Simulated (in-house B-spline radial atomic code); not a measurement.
# Ac⁶⁺: density, ELF and screening along the radius

Aim: the shell structure of Ac⁶⁺ in the radial density, the electron localisation function and the screened nuclear charge, under several settings.

Program: in-house B-spline radial atomic code version 1. Level of theory: several methods, spin-polarised, as named in each step; spherical all-electron atom at the radial basis limit. These are calculated values, not measurements, unless marked.

## (1) The atom as given

- element: actinium (Z = 89)
- charge: +6
- electrons: 83
- configuration: [Xe] 4f14 5d10 6s2 6p3
- nucleus: point (non-relativistic runs) or finite (X2C runs)

Outer shells as boxes (Hund's rule):

[Xe] 4f14 5d10 6s2 6p3
```
[Xe] core
4f [↑↓][↑↓][↑↓][↑↓][↑↓][↑↓][↑↓]
5d [↑↓][↑↓][↑↓][↑↓][↑↓]
6s [↑↓]
6p [↑ ][↑ ][↑ ]
```

Where spins are not typed, each open shell is filled with up spins first.

## (2) ωB97X, non-rel.

Input settings:

```ini
Z = 89
electrons = 83.0
configuration = [Xe] 4f14 5d10 6s2 6p3
hamiltonian = nr
method = wb97x
spin_polarised = True
```

Command:

```sh
$ python run_scf.py task.json out
```

task.json lists these runs, among others, and the program works through them in turn.

From the run's result record (rounded, not every field):

```text
status: converged
scf [iteration, energy, orbital gradient]:
  - [1, -23702.4952508, 1.2]
  - [2, -23713.7865366, 0.535]
  - [3, -23719.6959514, 0.105]
  - [4, -23719.8946137, 0.0366]
  - [5, -23719.911824, 0.0115]
  - [6, -23719.9136198, 0.00339]
  - [7, -23719.9137613, 0.000538]
  - [8, -23719.9137631, 7.78e-05]
  - [9, -23719.9137631, 4.21e-06]
  - [10, -23719.9137631, 5.93e-07]
energy [hartree]: {"total": -23719.9137631, "kinetic": 23715.2194733, "nuclear": -56092.7823577, "coulomb": 9069.37018201, "exact_exchange": -75.8332071578, "xc": -335.887853625}
orbitals [hartree, bohr; first row names the columns]:
  - ["name", "occ", "eps", "<r>", "<r^2>", "<1/r>", "r_max", "density_at_nucleus", "spin_orbit_zeta"]
  - ["1s up", 1.0, -3451.6449, 0.016994, 0.00038581, 88.446, 0.011283, 221690.0, "-"]
  - ["1s down", 1.0, -3451.6397, 0.016994, 0.00038581, 88.446, 0.011283, 221690.0, "-"]
  - ["2s up", 1.0, -597.05296, 0.07122, 0.005941, 20.941, 0.061101, 24818.0, "-"]
  - ["2s down", 1.0, -597.05038, 0.071219, 0.0059409, 20.941, 0.061101, 24818.0, "-"]
  - ["2p up", 3.0, -576.84427, 0.060093, 0.0043679, 20.98, 0.047319, "-", 58.618]
  - ["2p down", 3.0, -576.83965, 0.060094, 0.0043679, 20.98, 0.047319, "-", 58.618]
  - ["3s up", 1.0, -150.67645, 0.17781, 0.036, 8.2185, 0.16551, 5702.7, "-"]
  - ["3s down", 1.0, -150.67301, 0.17781, 0.036, 8.2185, 0.16552, 5702.6, "-"]
  - ["3p up", 3.0, -140.87895, 0.16881, 0.032917, 8.1788, 0.15523, "-", 13.127]
  - ["3p down", 3.0, -140.87429, 0.16882, 0.032917, 8.1787, 0.15523, "-", 13.126]
  - ["3d up", 5.0, -122.63591, 0.14653, 0.025005, 8.1234, 0.1212, "-", 2.171]
  - ["3d down", 5.0, -122.63232, 0.14653, 0.025005, 8.1234, 0.1212, "-", 2.171]
  - ["4s up", 1.0, -39.086022, 0.38185, 0.16396, 3.694, 0.36275, 1501.8, "-"]
  - ["4s down", 1.0, -39.079814, 0.38183, 0.16394, 3.694, 0.36277, 1501.7, "-"]
  - ["4p up", 3.0, -34.621911, 0.38211, 0.16534, 3.6145, 0.35991, "-", 3.3184]
  - ["4p down", 3.0, -34.614619, 0.3821, 0.16533, 3.6145, 0.35993, "-", 3.318]
  - ["4d up", 5.0, -26.33516, 0.38019, 0.16604, 3.4569, 0.34821, "-", 0.4961]
  - ["4d down", 5.0, -26.329021, 0.38014, 0.166, 3.4572, 0.34822, "-", 0.49618]
  - ["5s up", 1.0, -10.317018, 0.80102, 0.71551, 1.6803, 0.75713, 363.64, "-"]
  - ["5s down", 1.0, -10.299773, 0.80114, 0.71543, 1.6791, 0.7577, 362.84, "-"]
  - ["5p up", 3.0, -8.627122, 0.83908, 0.7885, 1.5899, 0.78366, "-", 0.74571]
  - ["5p down", 3.0, -8.6094425, 0.83926, 0.78845, 1.5885, 0.78452, "-", 0.7435]
  - ["4f up", 7.0, -14.912118, 0.37156, 0.16179, 3.2005, 0.29843, "-", 0.098027]
  - ["4f down", 7.0, -14.906319, 0.37148, 0.16172, 3.2009, 0.29842, "-", 0.098059]
  - ["5d up", 5.0, -5.6900717, 0.94493, 1.0114, 1.3871, 0.85208, "-", 0.090339]
  - ["5d down", 5.0, -5.671564, 0.94112, 1.0019, 1.3913, 0.85231, "-", 0.090812]
  - ["6s up", 1.0, -3.4926161, 1.6968, 3.1824, 0.75799, 1.6069, 78.214, "-"]
  - ["6s down", 1.0, -3.3447314, 1.7009, 3.2044, 0.75884, 1.5987, 79.074, "-"]
  - ["6p up", 3.0, -2.9337296, 1.8289, 3.7026, 0.70087, 1.7272, "-", 0.15285]
sum_r [bohr^k]: {"-1": 630.256, "1": 40.38202, "2": 39.52558}
density_at_nucleus [bohr^-3]: 508309.7
spin_density_at_nucleus [bohr^-3]: -0.263549
mass_velocity [hartree]: -5385.619
darwin [hartree]: 3784.155
radius_at_0.001 [bohr]: 3.307
radius_enclosing_fraction [bohr]: {"0.5": 0.3309, "0.9": 1.117, "0.99": 2.298}
slater [hartree]:
  F0(6s up,6s up): 0.52922
  F0(6s up,6s down): 0.5285
  F0(6s up,6p up): 0.5086
  G1(6s up,6p up): 0.35496
  F0(6s down,6s down): 0.52779
  F0(6s down,6p up): 0.50793
  F0(6p up,6p up): 0.49102
  F2(6p up,6p up): 0.27399
```

Run time: 2 s. Hardware: 1 thread, shared host.

radius_at_0.001 is where the density falls to 0.001 electrons per bohr³.

The record's radial tables, every 2nd point:

| r (bohr) | 4πr²n (1/bohr) | ELF | screened charge r·V (e) | reduced gradient s | 4πr²(n↑−n↓) |
| --- | --- | --- | --- | --- | --- |
| 0.00308 | 35.04 | 0.9983 | 87.08 | 0.4312 | 0.0001102 |
| 0.00477 | 62.32 | 0.9961 | 86.07 | 0.4736 | 0.0006013 |
| 0.00738 | 94.50 | 0.9864 | 84.58 | 0.5416 | 0.002811 |
| 0.0114 | 114.5 | 0.9207 | 82.45 | 0.6377 | 0.01114 |
| 0.0177 | 109.8 | 0.5507 | 79.42 | 0.6692 | 0.03551 |
| 0.0273 | 113.0 | 0.3488 | 75.27 | 0.3813 | 0.07538 |
| 0.0423 | 154.5 | 0.6684 | 69.56 | 0.2883 | 0.07212 |
| 0.0654 | 154.8 | 0.5727 | 62.28 | 0.4319 | -0.003570 |
| 0.101 | 144.1 | 0.4389 | 53.43 | 0.2416 | 0.1106 |
| 0.157 | 146.6 | 0.6560 | 43.14 | 0.3816 | 0.07013 |
| 0.242 | 100.8 | 0.3482 | 32.65 | 0.2196 | 0.1627 |
| 0.375 | 103.6 | 0.7228 | 22.50 | 0.3738 | 0.1068 |
| 0.580 | 37.79 | 0.2649 | 15.21 | 0.4593 | 0.5412 |
| 0.898 | 27.80 | 0.7189 | 9.917 | 0.4808 | 0.05788 |
| 1.39 | 8.429 | 0.2894 | 7.208 | 0.7397 | 1.681 |
| 2.15 | 2.814 | 0.7884 | 6.160 | 1.237 | 1.738 |
| 3.33 | 0.1277 | 0.1820 | 6.003 | 6.212 | 0.09537 |
| 5.15 | 0.0002350 | 0.00008 | 6.000 | 80.54 | 0.0002061 |

## (3) LDA (VWN5), X2C

Input settings:

```ini
Z = 89
electrons = 83.0
configuration = [Xe] 4f14 5d10 6s2 6p3
hamiltonian = x2c
method = lda,vwn
spin_polarised = True
nucleus = fermi
rms_radius = 5.669742287528599
mass_number = 227
atomic_mass = 227.027750594
speed_of_light = 137.035999084
```

Result record:

```text
status: converged
iterations: 9
energy [hartree]: {"total": -25689.4622027, "kinetic": 30934.2193464, "nuclear": -65675.611009, "coulomb": 9491.87515651, "xc": -439.945696627}
orbitals [hartree, bohr; first row names the columns]:
  - ["name", "occ", "eps", "<r>"]
  - ["1s up", 1.0, -3914.5416, 0.013423]
  - ["1s down", 1.0, -3914.5361, 0.013423]
  - ["2s up", 1.0, -724.45502, 0.059264]
  - ["2s down", 1.0, -724.45212, 0.059264]
  - ["2p up", 3.0, -613.67684, 0.05484]
  - ["2p down", 3.0, -613.67261, 0.05484]
  - ["3s up", 1.0, -182.47411, 0.15475]
  - ["3s down", 1.0, -182.47072, 0.15475]
  - ["3p up", 3.0, -151.26798, 0.1577]
  - ["3p down", 3.0, -151.26425, 0.1577]
  - ["3d up", 5.0, -120.76969, 0.14417]
  - ["3d down", 5.0, -120.76623, 0.14417]
  - ["4s up", 1.0, -47.087174, 0.33797]
  - ["4s down", 1.0, -47.08201, 0.33796]
  - ["4p up", 3.0, -36.800838, 0.36135]
  - ["4p down", 3.0, -36.795286, 0.36134]
  - ["4d up", 5.0, -25.407625, 0.37762]
  - ["4d down", 5.0, -25.401611, 0.37759]
  - ["5s up", 1.0, -11.952035, 0.7141]
  - ["5s down", 1.0, -11.93887, 0.7139]
  - ["5p up", 3.0, -8.806769, 0.80086]
  - ["5p down", 3.0, -8.791766, 0.79993]
  - ["4f up", 7.0, -13.405003, 0.37892]
  - ["4f down", 7.0, -13.398743, 0.37885]
  - ["5d up", 5.0, -5.2601804, 0.9553]
  - ["5d down", 5.0, -5.2349724, 0.9506]
  - ["6s up", 1.0, -3.7043273, 1.5295]
  - ["6s down", 1.0, -3.617598, 1.5216]
  - ["6p up", 3.0, -2.8644635, 1.7738]
sum_r [bohr^k]: {"-1": 774.3742, "1": 39.22867, "2": 37.06613}
```

Wall time 0.32 s (1 thread, shared host).

The record's radial tables, every 4th point:

```
r (bohr)  4πr²n (1/bohr)     ELF  screened charge r·V (e)  reduced gradient s  4πr²(n↑−n↓)
 0.00306           91.26  0.9982                    86.76              0.7197    0.0001625
 0.00730           134.8  0.9668                    84.09              0.7283     0.007301
  0.0174           111.5  0.3490                    78.86              0.6233      0.05625
  0.0416           172.6  0.7424                    68.94              0.3616      0.05940
  0.0994           150.5  0.5059                    53.02              0.2028       0.1348
   0.237           100.4  0.3630                    32.65              0.1889       0.2040
   0.567           41.17  0.3188                    15.17              0.4450       0.5945
    1.35           9.612  0.3869                    7.154              0.7162        1.790
    3.23          0.1258  0.1463                    6.003               6.153       0.1090
```

## (4) PBE, X2C

Settings: those of step 3 with these lines changed.

```diff
@@ -4,3 +4,3 @@
 hamiltonian = x2c
-method = lda,vwn
+method = pbe,pbe
 spin_polarised = True
```

Result record:

```text
status: converged
iterations: 9
energy [hartree]: {"total": -25704.4413207, "kinetic": 30968.3327124, "nuclear": -65710.8245377, "coulomb": 9493.12784253, "xc": -455.077337859}
orbitals [hartree, bohr; first row names the columns]:
  - ["name", "occ", "eps", "<r>"]
  - ["1s up", 1.0, -3918.0683, 0.01341]
  - ["1s down", 1.0, -3918.0632, 0.01341]
  - ["2s up", 1.0, -725.04049, 0.059221]
  - ["2s down", 1.0, -725.03825, 0.059221]
  - ["2p up", 3.0, -613.80564, 0.054827]
  - ["2p down", 3.0, -613.8017, 0.054827]
  - ["3s up", 1.0, -182.62864, 0.15463]
  - ["3s down", 1.0, -182.62563, 0.15463]
  - ["3p up", 3.0, -151.29475, 0.15763]
  - ["3p down", 3.0, -151.29131, 0.15763]
  - ["3d up", 5.0, -120.7568, 0.14414]
  - ["3d down", 5.0, -120.7536, 0.14414]
  - ["4s up", 1.0, -47.155382, 0.3377]
  - ["4s down", 1.0, -47.150446, 0.33769]
  - ["4p up", 3.0, -36.830385, 0.36108]
  - ["4p down", 3.0, -36.825162, 0.36107]
  - ["4d up", 5.0, -25.40962, 0.37741]
  - ["4d down", 5.0, -25.403826, 0.37737]
  - ["5s up", 1.0, -11.944255, 0.7145]
  - ["5s down", 1.0, -11.930853, 0.71445]
  - ["5p up", 3.0, -8.8007789, 0.80109]
  - ["5p down", 3.0, -8.7870139, 0.80021]
  - ["4f up", 7.0, -13.386903, 0.37888]
  - ["4f down", 7.0, -13.380715, 0.3788]
  - ["5d up", 5.0, -5.252654, 0.95535]
  - ["5d down", 5.0, -5.2282566, 0.94967]
  - ["6s up", 1.0, -3.6953439, 1.5316]
  - ["6s down", 1.0, -3.592254, 1.5226]
  - ["6p up", 3.0, -2.8587292, 1.7751]
sum_r [bohr^k]: {"-1": 774.8653, "1": 39.22783, "2": 37.07489}
```

It took 0.33 s on 1 thread, shared host.

The record's radial tables, every 4th point:

| r (bohr) | 4πr²n (1/bohr) | ELF | screened charge r·V (e) | reduced gradient s | 4πr²(n↑−n↓) |
| --- | --- | --- | --- | --- | --- |
| 0.00306 | 91.46 | 0.9982 | 86.76 | 0.7200 | 0.0001065 |
| 0.00731 | 134.9 | 0.9666 | 84.09 | 0.7289 | 0.007218 |
| 0.0174 | 111.4 | 0.3483 | 78.86 | 0.6233 | 0.05580 |
| 0.0417 | 172.7 | 0.7429 | 68.90 | 0.3628 | 0.05810 |
| 0.0995 | 150.7 | 0.5073 | 53.00 | 0.2022 | 0.1331 |
| 0.238 | 100.5 | 0.3674 | 32.55 | 0.1845 | 0.2051 |
| 0.567 | 41.05 | 0.3172 | 15.17 | 0.4452 | 0.5925 |
| 1.35 | 9.578 | 0.3837 | 7.155 | 0.7164 | 1.792 |
| 3.23 | 0.1278 | 0.1475 | 6.003 | 6.042 | 0.1109 |

## (5) Hartree-Fock, X2C

Settings: those of step 4 with these lines changed.

```diff
@@ -4,3 +4,3 @@
 hamiltonian = x2c
-method = pbe,pbe
+method = hf
 spin_polarised = True
```

Result record:

```text
status: converged
iterations: 10
energy [hartree]: {"total": -25697.3842414, "kinetic": 30952.715358, "nuclear": -65695.1553871, "coulomb": 9493.15492013, "exact_exchange": -448.099132486}
orbitals [hartree, bohr; first row names the columns]:
  - ["name", "occ", "eps", "<r>"]
  - ["1s up", 1.0, -3948.8093, 0.013405]
  - ["1s down", 1.0, -3948.7989, 0.013405]
  - ["2s up", 1.0, -737.1436, 0.059179]
  - ["2s down", 1.0, -737.13936, 0.059179]
  - ["2p up", 3.0, -623.91503, 0.054838]
  - ["2p down", 3.0, -623.90538, 0.054838]
  - ["3s up", 1.0, -188.60402, 0.15438]
  - ["3s down", 1.0, -188.59532, 0.15438]
  - ["3p up", 3.0, -156.31691, 0.15748]
  - ["3p down", 3.0, -156.3043, 0.15749]
  - ["3d up", 5.0, -124.75015, 0.14422]
  - ["3d down", 5.0, -124.74498, 0.14422]
  - ["4s up", 1.0, -50.260351, 0.33731]
  - ["4s down", 1.0, -50.242454, 0.33734]
  - ["4p up", 3.0, -39.477013, 0.35995]
  - ["4p down", 3.0, -39.456302, 0.36003]
  - ["4d up", 5.0, -27.41544, 0.37607]
  - ["4d down", 5.0, -27.404838, 0.37601]
  - ["5s up", 1.0, -13.116199, 0.71839]
  - ["5s down", 1.0, -13.069347, 0.71959]
  - ["5p up", 3.0, -9.7328282, 0.80234]
  - ["5p down", 3.0, -9.6877225, 0.80374]
  - ["4f up", 7.0, -14.614758, 0.37803]
  - ["4f down", 7.0, -14.607143, 0.37796]
  - ["5d up", 5.0, -5.7173125, 0.95612]
  - ["5d down", 5.0, -5.6810745, 0.94673]
  - ["6s up", 1.0, -4.0754754, 1.5561]
  - ["6s down", 1.0, -3.7254842, 1.5374]
  - ["6p up", 3.0, -3.0799602, 1.7841]
sum_r [bohr^k]: {"-1": 774.6261, "1": 39.27326, "2": 37.26665}
```

Wall time 0.52 s (1 thread, shared host).

The record's radial tables, every 4th point:

```
r (bohr)  4πr²n (1/bohr)     ELF  screened charge r·V (e)  reduced gradient s  4πr²(n↑−n↓)
 0.00306           91.37  0.9982                    86.76              0.7191   -0.0001044
 0.00732           134.9  0.9667                    84.08              0.7287     0.007175
  0.0175           111.3  0.3449                    78.81              0.6193      0.05751
  0.0418           172.8  0.7438                    68.86              0.3636      0.05673
  0.0998           151.0  0.5107                    52.93              0.2012       0.1288
   0.238           100.4  0.3653                    32.54              0.1825       0.1968
   0.569           40.53  0.3108                    15.13              0.4437       0.5970
    1.36           9.306  0.3739                    7.144              0.7223        1.817
    3.25          0.1259  0.1526                    6.003               6.147       0.1079
```

## (6) TPSS, X2C

Settings: those of step 5 with these lines changed.

```diff
@@ -4,3 +4,3 @@
 hamiltonian = x2c
-method = hf
+method = tpss,tpss
 spin_polarised = True
```

Result record:

```text
status: converged
iterations: 8
energy [hartree]: {"total": -25703.2432063, "kinetic": 30964.0615039, "nuclear": -65705.3513741, "coulomb": 9491.90389995, "xc": -453.857236143}
orbitals [hartree, bohr; first row names the columns]:
  - ["name", "occ", "eps", "<r>"]
  - ["1s up", 1.0, -3920.0794, 0.013408]
  - ["1s down", 1.0, -3920.0739, 0.013408]
  - ["2s up", 1.0, -725.34903, 0.059207]
  - ["2s down", 1.0, -725.34722, 0.059207]
  - ["2p up", 3.0, -613.96262, 0.05482]
  - ["2p down", 3.0, -613.95891, 0.05482]
  - ["3s up", 1.0, -182.77714, 0.15456]
  - ["3s down", 1.0, -182.77433, 0.15456]
  - ["3p up", 3.0, -151.37657, 0.15759]
  - ["3p down", 3.0, -151.37327, 0.15759]
  - ["3d up", 5.0, -120.76272, 0.14416]
  - ["3d down", 5.0, -120.75947, 0.14416]
  - ["4s up", 1.0, -47.251729, 0.33765]
  - ["4s down", 1.0, -47.247548, 0.33766]
  - ["4p up", 3.0, -36.901996, 0.36097]
  - ["4p down", 3.0, -36.897707, 0.36095]
  - ["4d up", 5.0, -25.43641, 0.3774]
  - ["4d down", 5.0, -25.431075, 0.37735]
  - ["5s up", 1.0, -11.968405, 0.71546]
  - ["5s down", 1.0, -11.954233, 0.7157]
  - ["5p up", 3.0, -8.8259447, 0.80147]
  - ["5p down", 3.0, -8.8132153, 0.80093]
  - ["4f up", 7.0, -13.38553, 0.37897]
  - ["4f down", 7.0, -13.37905, 0.37888]
  - ["5d up", 5.0, -5.2612494, 0.95532]
  - ["5d down", 5.0, -5.2381664, 0.94944]
  - ["6s up", 1.0, -3.6987994, 1.5358]
  - ["6s down", 1.0, -3.5812223, 1.5251]
  - ["6p up", 3.0, -2.8612728, 1.7752]
sum_r [bohr^k]: {"-1": 774.7866, "1": 39.23874, "2": 37.1007}
```

Wall time 0.53 s (1 thread, shared host).

Meta-GGA runs start from a PBE run whose iterations are not counted.

The record's radial tables, every 4th point:

| r (bohr) | 4πr²n (1/bohr) | ELF | screened charge r·V (e) | reduced gradient s | 4πr²(n↑−n↓) |
| --- | --- | --- | --- | --- | --- |
| 0.00306 | 91.44 | 0.9982 | 86.76 | 0.7196 | 0.00007 |
| 0.00731 | 134.9 | 0.9666 | 84.09 | 0.7288 | 0.007179 |
| 0.0174 | 111.4 | 0.3482 | 78.86 | 0.6236 | 0.05582 |
| 0.0417 | 172.7 | 0.7432 | 68.90 | 0.3630 | 0.05819 |
| 0.0995 | 150.7 | 0.5072 | 53.00 | 0.2017 | 0.1339 |
| 0.238 | 100.5 | 0.3668 | 32.55 | 0.1839 | 0.2055 |
| 0.567 | 40.99 | 0.3157 | 15.18 | 0.4442 | 0.5974 |
| 1.35 | 9.570 | 0.3815 | 7.158 | 0.7151 | 1.778 |
| 3.23 | 0.1262 | 0.1450 | 6.003 | 6.063 | 0.1087 |

## (7) The runs side by side

| run | total energy (hartree) | highest level (eV) | radius holding 50 / 90 / 99 % (bohr) | radius at n = 0.001 (bohr) | ELF minima on the full grid (bohr) |
| --- | --- | --- | --- | --- | --- |
| ωB97X, non-rel. | -23719.9138 | -79.831 | 0.331 / 1.12 / 2.30 | 3.31 | 0.027, 0.081, 0.24, 0.58, 1.4 |
| LDA (VWN5), X2C | -25689.4622 | -77.946 | 0.324 / 1.10 / 2.19 | 3.22 | 0.022, 0.080, 0.19, 0.57, 1.4 |
| PBE, X2C | -25704.4413 | -77.790 | 0.324 / 1.10 / 2.19 | 3.22 | 0.022, 0.080, 0.19, 0.57, 1.4 |
| Hartree-Fock, X2C | -25697.3842 | -83.810 | 0.324 / 1.10 / 2.21 | 3.24 | 0.022, 0.080, 0.19, 0.57, 1.4 |
| TPSS, X2C | -25703.2432 | -77.859 | 0.324 / 1.10 / 2.19 | 3.22 | 0.022, 0.080, 0.19, 0.57, 1.4 |

What this shows: In the first run ELF has 5 minima on the grid, which mark the borders between shells. On the record's full grid the screened charge (r times the electrostatic potential) falls from 88.9 near the nucleus to 6.00 at 6.4 bohr; far out it tends to the net charge, 6. The radius that holds 99 % of the electrons runs from 2.19 bohr (LDA (VWN5), X2C) to 2.30 bohr (ωB97X, non-rel.). The grid is coarse (about 24 % a step), so the places of minima are rough. For X2C runs ELF uses the non-relativistic kinetic energy density, and the fields carry no picture-change correction.
